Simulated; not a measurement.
# C2H11AlOSi: single points with varied inputs, part 2 of 2

Gaussian basis; the settings change from run to run. Earlier steps stand in the parts before.

### Step 6. wB97M-V/def2-TZVP

This run has charge +1, multiplicity 2.

Contents of in.yaml:

```yaml
crystal:
  periodic: [false, false, false]
  atoms:
    - {symbol: C, position_ang: [-1.340619, 0.868382, 1.619357]}
    - {symbol: Al, position_ang: [0.186908, 0.075544, 0.672410]}
    - {symbol: C, position_ang: [0.881629, -1.675672, 1.229894]}
    - {symbol: O, position_ang: [-0.426540, -0.181456, -1.182581]}
    - {symbol: Si, position_ang: [0.464470, 0.734768, -2.312053]}
    - {symbol: H, position_ang: [-2.175002, 0.164548, 1.716880]}
    - {symbol: H, position_ang: [-1.064768, 1.162631, 2.637920]}
    - {symbol: H, position_ang: [-1.722448, 1.765553, 1.122139]}
    - {symbol: H, position_ang: [1.257387, 1.111464, 0.007444]}
    - {symbol: H, position_ang: [0.086751, -2.425006, 1.318205]}
    - {symbol: H, position_ang: [1.631350, -2.070256, 0.536865]}
    - {symbol: H, position_ang: [1.359272, -1.616037, 2.213994]}
    - {symbol: H, position_ang: [-1.113253, -0.767266, -1.509838]}
    - {symbol: H, position_ang: [1.877613, 0.316605, -2.341863]}
    - {symbol: H, position_ang: [0.265648, 2.178699, -2.094391]}
    - {symbol: H, position_ang: [-0.191401, 0.334901, -3.590182]}
basis:
  gaussian: {orbitals: def2-TZVP}
total_charge: 1
magnetization: {spin_polarized: true, initial_magnetization: 1}
hamiltonian: {xc: {name: wB97M-V}}
output: {forces: true}
```

Command:

```bash
dft run in.yaml --threads 4 --pin off --events-out ev --progress --plain --max-ram 11315MiB
```

The program printed:

```text
Functional definition: wB97M-V
  name "wB97M-V"
  cite "Mardirossian & Head-Gordon, J. Chem. Phys. 144, 214110 (2016) doi:10.1063/1.4952647"
  cite "Becke, J. Chem. Phys. 107, 8554 (1997) doi:10.1063/1.475007"
  cite "Vydrov & Van Voorhis, J. Chem. Phys. 133, 244103 (2010) doi:10.1063/1.3521275"
  # Of w^i u^j: cxij and so on, Table III.
  parameter omega = 0.3/bohr
  parameter cx = 0.15
  parameter cx01 = 1.007
  parameter cx10 = 0.259
  parameter css00 = 0.443
  parameter css04 = -1.437
  parameter css10 = -4.535
  parameter css20 = -3.390
  parameter css43 = 4.278
  parameter cos00 = 1.000
  parameter cos10 = 1.358
  parameter cos20 = 2.924
  parameter cos21 = -8.812
  parameter cos60 = -1.390
  parameter cos61 = 9.142
  parameter b = 6.0
  parameter c = 0.01
  gx(w, u) = 1 - cx + cx01*u + cx10*w
  gss(w, u) = css00 + css04*u^4 + css10*w + css20*w^2 + css43*w^4*u^3
  gos(w, u) = cos00 + cos10*w + (cos20 + cos21*u)*w^2 + (cos60 + cos61*u)*w^6
  exchange = spin_sum(e_x_unif_sr(omega)*gx(b97_w, b97_u_x)) + cx*exact_x_sr(omega) + exact_x_lr(omega)
  correlation = spin_sum(e_c_pw_mod_same_spin*gss(b97_w, b97_u_same))
      + integral(e_c_pw_mod_opposite_spin*gos(b97_w_opposite, b97_u_opposite)) + vv10(b, c)
1506 factors; their error is unknown
450 factors; integrals over basis functions are off by at most 1.3e-5 eV
mean field evaluation 1: about -18750.0628 eV, gradient 6.2e1 eV
mean field evaluation 2: about -18748.1961 eV, gradient 6.5e1 eV
mean field evaluation 4: about -18765.9765 eV, gradient 4.4e0 eV
mean field evaluation 8: about -18766.0833 eV, gradient 1.0e-1 eV
mean field evaluation 16: about -18766.0944 eV, gradient 2.7e-2 eV
mean field evaluation 32: about -18766.0947 eV, gradient 7.3e-5 eV
mean field -18766.09473550 eV, -689.6412614137 hartree, gradient 6.1e-7 eV, S^2 0.762025; 2 other end points of the search recorded, 0 dependent functions left out
the calculation of the forces begins
reference -18766.09479999 eV, -689.6412637836 hartree; 29, 28 occupied and 204, 205 virtual orbitals, 1506 factors
Total energy: -18766.09479999 eV, -689.6412637836 hartree
Atom 0 at    -1.340619     0.868382     1.619357 Å, force    -2.204312     0.262848     1.915975 eV/Å
Atom 1 at     0.186908     0.075544     0.672410 Å, force     1.302542     1.465467    -2.593159 eV/Å
Atom 2 at     0.881629    -1.675672     1.229894 Å, force     0.177012    -2.456246     1.480840 eV/Å
Atom 3 at    -0.426540    -0.181456    -1.182581 Å, force    -0.111440    -0.317730     1.489620 eV/Å
Atom 4 at     0.464470     0.734768    -2.312053 Å, force     0.454720     0.623565    -1.658494 eV/Å
Atom 5 at    -2.175002     0.164548     1.716880 Å, force     0.325929    -0.221485    -0.199035 eV/Å
Atom 6 at    -1.064768     1.162631     2.637920 Å, force     0.511016    -0.249395    -0.157240 eV/Å
Atom 7 at    -1.722448     1.765553     1.122139 Å, force     0.686715    -0.133416    -0.705607 eV/Å
Atom 8 at     1.257387     1.111464     0.007444 Å, force    -0.317006    -0.344958     0.598826 eV/Å
Atom 9 at     0.086751    -2.425006     1.318205 Å, force    -0.183888     0.365615    -0.101723 eV/Å
Atom 10 at     1.631350    -2.070256     0.536865 Å, force    -0.135603     0.802738    -0.557491 eV/Å
Atom 11 at     1.359272    -1.616037     2.213994 Å, force    -0.191692     0.543150    -0.034117 eV/Å
Atom 12 at    -1.113253    -0.767266    -1.509838 Å, force    -0.176479    -0.124143    -0.183562 eV/Å
Atom 13 at     1.877613     0.316605    -2.341863 Å, force    -0.213368    -0.004099     0.205193 eV/Å
Atom 14 at     0.265648     2.178699    -2.094391 Å, force    -0.007537    -0.239691     0.172171 eV/Å
Atom 15 at    -0.191401     0.334901    -3.590182 Å, force     0.083391     0.027780     0.327803 eV/Å
Dipole moment:    -0.447944    -0.468690     0.557268 e Å
```

It took 89 s on 4 threads of Arm Neoverse V2, shared host; peak memory 1.7 GiB.

Largest force 3.251 eV/Å, ⟨S²⟩ 0.762.

### Step 7. wB97X/STO-3G

This run has charge +1, multiplicity 2, restricted open-shell orbitals, density fitting with def2-universal-jkfit, a point charge of 1.00 e beside it.

in.yaml: that of step 6 with these lines changed.

```diff
@@ -20,6 +20,6 @@
 basis:
-  gaussian: {orbitals: def2-TZVP}
+  gaussian: {orbitals: STO-3G, fitting: {mean_field: def2-universal-jkfit}, point_charges: [{charge: 1.00, position_ang: [6.858, 0.883, -0.585]}]}
 total_charge: 1
-magnetization: {spin_polarized: true, initial_magnetization: 1}
-hamiltonian: {xc: {name: wB97M-V}}
+magnetization: {spin_polarized: false, initial_magnetization: 1}
+hamiltonian: {xc: {name: wB97X}}
 output: {forces: true}
```

The command is unchanged.

The program printed (excerpt; [...] marks lines left out):

```text
Functional definition: wB97X
  name "wB97X"
  cite "Chai & Head-Gordon, J. Chem. Phys. 128, 084106 (2008) doi:10.1063/1.2834918"
  cite "Becke, J. Chem. Phys. 107, 8554 (1997) doi:10.1063/1.475007"
[...]
  # The coefficients of nought are those of the uniform gas.
[...]
      + exact_x_lr(omega)
[...]
      + integral(e_c_pw_opposite_spin*poly(b97_u_opposite, 1, cos1, cos2, cos3, cos4))
681 factors; integrals over basis functions are off by at most 7.5e-3 eV
681 factors; integrals over basis functions are off by at most 3.1e-7 eV
[...]
mean field -18541.64946807 eV, -681.3930499700 hartree, gradient 9.7e-6 eV, S^2 0.750000; 2 other end points of the search recorded, 0 dependent functions left out
[...]
reference -18541.64944154 eV, -681.3930489950 hartree; 29, 28 occupied and 15, 16 virtual orbitals, 681 factors
Total energy: -18541.64944154 eV, -681.3930489950 hartree
[...]
Atom 6 at    -1.064768     1.162631     2.637920 Å, force     0.778862    -0.148867     0.180964 eV/Å
Atom 7 at    -1.722448     1.765553     1.122139 Å, force     0.540683     0.209100    -0.876663 eV/Å
Atom 8 at     1.257387     1.111464     0.007444 Å, force    -1.591991    -1.076319     1.558743 eV/Å
Atom 9 at     0.086751    -2.425006     1.318205 Å, force    -0.100265     0.006908    -0.049167 eV/Å
Atom 10 at     1.631350    -2.070256     0.536865 Å, force    -0.011197     0.503149    -0.567724 eV/Å
Atom 11 at     1.359272    -1.616037     2.213994 Å, force    -0.048844     0.299963     0.128366 eV/Å
Atom 12 at    -1.113253    -0.767266    -1.509838 Å, force    -1.563911    -1.418433    -0.900487 eV/Å
Atom 13 at     1.877613     0.316605    -2.341863 Å, force    -0.849124     0.201433     0.298913 eV/Å
Atom 14 at     0.265648     2.178699    -2.094391 Å, force     0.142049    -0.871293     0.172766 eV/Å
Atom 15 at    -0.191401     0.334901    -3.590182 Å, force     0.583964     0.327426     1.008883 eV/Å
Dipole moment:    -0.654396    -0.096477     0.258490 e Å
```

Wall time 5.5 s (4 threads of Arm Neoverse V2, shared host); peak memory 0.35 GiB.

Largest force 5.232 eV/Å.

### Step 8. r2SCAN0/6-31++G**

Set apart from the defaults: the search for lower states set to light.

in.yaml: that of step 7 with these lines changed.

```diff
@@ -20,6 +20,4 @@
 basis:
-  gaussian: {orbitals: STO-3G, fitting: {mean_field: def2-universal-jkfit}, point_charges: [{charge: 1.00, position_ang: [6.858, 0.883, -0.585]}]}
-total_charge: 1
-magnetization: {spin_polarized: false, initial_magnetization: 1}
-hamiltonian: {xc: {name: wB97X}}
-output: {forces: true}
+  gaussian: {orbitals: "6-31++G**"}
+hamiltonian: {xc: {name: r2SCAN0}}
+scf: {lower_state_search: light}
```

Launched as before.

The program printed (excerpt; [...] marks lines left out):

```text
Functional definition: r2SCAN0
  name "r2SCAN0"
  cite "Bursch, Neugebauer, Ehlert & Grimme, J. Chem. Phys. 156, 134105 (2022) doi:10.1063/5.0086040"
  cite "Furness, Kaplan, Ning, Perdew & Sun, J. Phys. Chem. Lett. 11, 8208 (2020) doi:10.1021/acs.jpclett.0c02405"
  cite "Furness, Kaplan, Ning, Perdew & Sun, J. Phys. Chem. Lett. 11, 9248 (2020) doi:10.1021/acs.jpclett.0c03077"
  parent r2scan
[...]
1757 factors; their error is unknown
[...]
mean field -18771.49796200 eV, -689.8398263250 hartree, gradient 4.6e-5 eV, S^2 0.000000; 0 other end points of the search recorded, 0 dependent functions left out
reference -18771.49799664 eV, -689.8398275981 hartree; 29, 29 occupied and 140, 140 virtual orbitals, 1757 factors
Total energy: -18771.49799664 eV, -689.8398275981 hartree
```

It took 5 s on 4 threads of Arm Neoverse V2, shared host; peak memory 0.42 GiB.

### Step 9. B2PLYP/def2-SVPD

Set apart from the defaults: high accuracy.

in.yaml: that of step 8 with these lines changed.

```diff
@@ -20,4 +20,4 @@
 basis:
-  gaussian: {orbitals: "6-31++G**"}
-hamiltonian: {xc: {name: r2SCAN0}}
-scf: {lower_state_search: light}
+  gaussian: {orbitals: def2-SVPD}
+hamiltonian: {xc: {name: B2PLYP}}
+accuracy: high
```

Same command.

The program printed (excerpt; [...] marks lines left out):

```text
Functional definition: B2PLYP
  name "B2PLYP"
  cite "Grimme, J. Chem. Phys. 124, 034108 (2006) doi:10.1063/1.2148954"
  cite "Becke, Phys. Rev. A 38, 3098 (1988) doi:10.1103/PhysRevA.38.3098"
  cite "Lee, Yang & Parr, Phys. Rev. B 37, 785 (1988) doi:10.1103/PhysRevB.37.785"
[...]
4036 factors; integrals over basis functions are off by at most 3.9e-9 eV
[...]
mean field -18751.60004477 eV, -689.1085913542 hartree, gradient 5.4e-8 eV, S^2 0.000000; 0 other end points of the search recorded, 0 dependent functions left out
13 core orbitals not correlated: weight in the atoms' cores, before any rotation towards them, 1.000 or more for the frozen orbitals, at most 0.000 for the correlated occupied ones
reference -18751.60008378 eV, -689.1085927878 hartree; 16, 16 occupied and 170, 170 virtual orbitals, 4036 factors
second order -23.37313773 eV of doubles, -0.00000000 eV of singles
Total energy: -18757.91083096 eV, -689.3405084693 hartree
```

Run time: 20 s. Hardware: 4 threads of Arm Neoverse V2, shared host; peak memory 1.3 GiB.

### Step 10. r2SCAN0/aug-cc-pVDZ

Options: atoms shaken by 0.08 Å.

Contents of in.yaml:

```yaml
crystal:
  periodic: [false, false, false]
  atoms:
    - {symbol: C, position_ang: [-1.393346, 0.803336, 1.508355]}
    - {symbol: Al, position_ang: [0.218370, -0.004206, 0.656983]}
    - {symbol: C, position_ang: [0.952989, -1.671547, 1.237248]}
    - {symbol: O, position_ang: [-0.499842, -0.137777, -1.281309]}
    - {symbol: Si, position_ang: [0.392538, 0.767698, -2.307486]}
    - {symbol: H, position_ang: [-2.167501, 0.083367, 1.636319]}
    - {symbol: H, position_ang: [-1.230027, 1.092263, 2.575951]}
    - {symbol: H, position_ang: [-1.651404, 1.781208, 1.205874]}
    - {symbol: H, position_ang: [1.208988, 1.106370, 0.076137]}
    - {symbol: H, position_ang: [0.034967, -2.333345, 1.240146]}
    - {symbol: H, position_ang: [1.677785, -2.029762, 0.650486]}
    - {symbol: H, position_ang: [1.318738, -1.644954, 2.220279]}
    - {symbol: H, position_ang: [-1.176376, -0.717710, -1.508414]}
    - {symbol: H, position_ang: [1.783749, 0.275332, -2.422780]}
    - {symbol: H, position_ang: [0.301932, 2.182794, -2.223729]}
    - {symbol: H, position_ang: [-0.206024, 0.354246, -3.648141]}
basis:
  gaussian: {orbitals: aug-cc-pVDZ}
hamiltonian: {xc: {name: r2SCAN0}}
output: {forces: true}
```

Same command.

The program printed (excerpt; [...] marks lines left out):

```text
Functional definition: r2SCAN0
  name "r2SCAN0"
  cite "Bursch, Neugebauer, Ehlert & Grimme, J. Chem. Phys. 156, 134105 (2022) doi:10.1063/5.0086040"
  cite "Furness, Kaplan, Ning, Perdew & Sun, J. Phys. Chem. Lett. 11, 8208 (2020) doi:10.1021/acs.jpclett.0c02405"
  cite "Furness, Kaplan, Ning, Perdew & Sun, J. Phys. Chem. Lett. 11, 9248 (2020) doi:10.1021/acs.jpclett.0c03077"
  parent r2scan
[...]
2165 factors; integrals over basis functions are off by at most 9.5e-4 eV
[...]
mean field -18771.27286287 eV, -689.8315540848 hartree, gradient 1.1e-5 eV, S^2 0.000000; 0 other end points of the search recorded, 0 dependent functions left out
[...]
reference -18771.27289718 eV, -689.8315553457 hartree; 29, 29 occupied and 193, 193 virtual orbitals, 2165 factors
Total energy: -18771.27289718 eV, -689.8315553457 hartree
[...]
Atom 6 at    -1.230027     1.092263     2.575951 Å, force     0.555633    -0.591893    -0.170026 eV/Å
Atom 7 at    -1.651404     1.781208     1.205874 Å, force    -0.978951     0.982767    -1.365179 eV/Å
Atom 8 at     1.208988     1.106370     0.076137 Å, force     0.225805     0.189580    -0.362952 eV/Å
Atom 9 at     0.034967    -2.333345     1.240146 Å, force     1.056757     0.118063     0.018778 eV/Å
Atom 10 at     1.677785    -2.029762     0.650486 Å, force     2.904373    -1.784818    -2.645677 eV/Å
Atom 11 at     1.318738    -1.644954     2.220279 Å, force     0.464968     0.128010     1.747849 eV/Å
Atom 12 at    -1.176376    -0.717710    -1.508414 Å, force    -1.605206    -1.238378    -0.878365 eV/Å
Atom 13 at     1.783749     0.275332    -2.422780 Å, force     0.084673     0.049029     0.317535 eV/Å
Atom 14 at     0.301932     2.182794    -2.223729 Å, force    -0.234960     1.190378     0.464414 eV/Å
Atom 15 at    -0.206024     0.354246    -3.648141 Å, force     0.007130     0.240682     0.338965 eV/Å
Dipole moment:    -0.276389    -0.228266    -0.416438 e Å
```

It took 12 s on 4 threads of Arm Neoverse V2, shared host; peak memory 0.87 GiB.

Largest force 4.568 eV/Å, dipole 2.64 D.

### Step 11. The runs in one table

```tsv
level	charge	multiplicity	geometry	functions	energy (eV)	time
BHLYP/cc-pVDZ	0	1	shaken	133	-18773.481	1.6 s
wB97M-V/def2-SVPD	0	3	relaxed, point charge	199	-18759.305	1.9 min
wPBEh/STO-3G	-1	2	scaled	44	-18533.162	3.4 s
BCCD(T)/cc-pVDZ	0	1	shaken	133	-18728.122	17 s
wB97M-V/def2-TZVP	1	2	relaxed	233	-18766.095	89 s
wB97X/STO-3G	1	2	relaxed, point charge	44	-18541.649	5.5 s
r2SCAN0/6-31++G**	0	1	relaxed	169	-18771.498	5 s
B2PLYP/def2-SVPD	0	1	relaxed	199	-18757.911	20 s
r2SCAN0/aug-cc-pVDZ	0	1	shaken	222	-18771.273	12 s
```

### Step 12. What came out

This closing draws on all 2 parts.

| quantity | value |
| --- | --- |
| runs | 9 |
| quickest | BHLYP/cc-pVDZ, 1.6 s |
| slowest | wB97M-V/def2-SVPD, 1.9 min |
| spread of total energies, same state and geometry | 13.6 eV |

What this shows: wB97M-V/def2-SVPD took 70 times as long as BHLYP/cc-pVDZ. The jobs differ in tasks and options as well as level. 
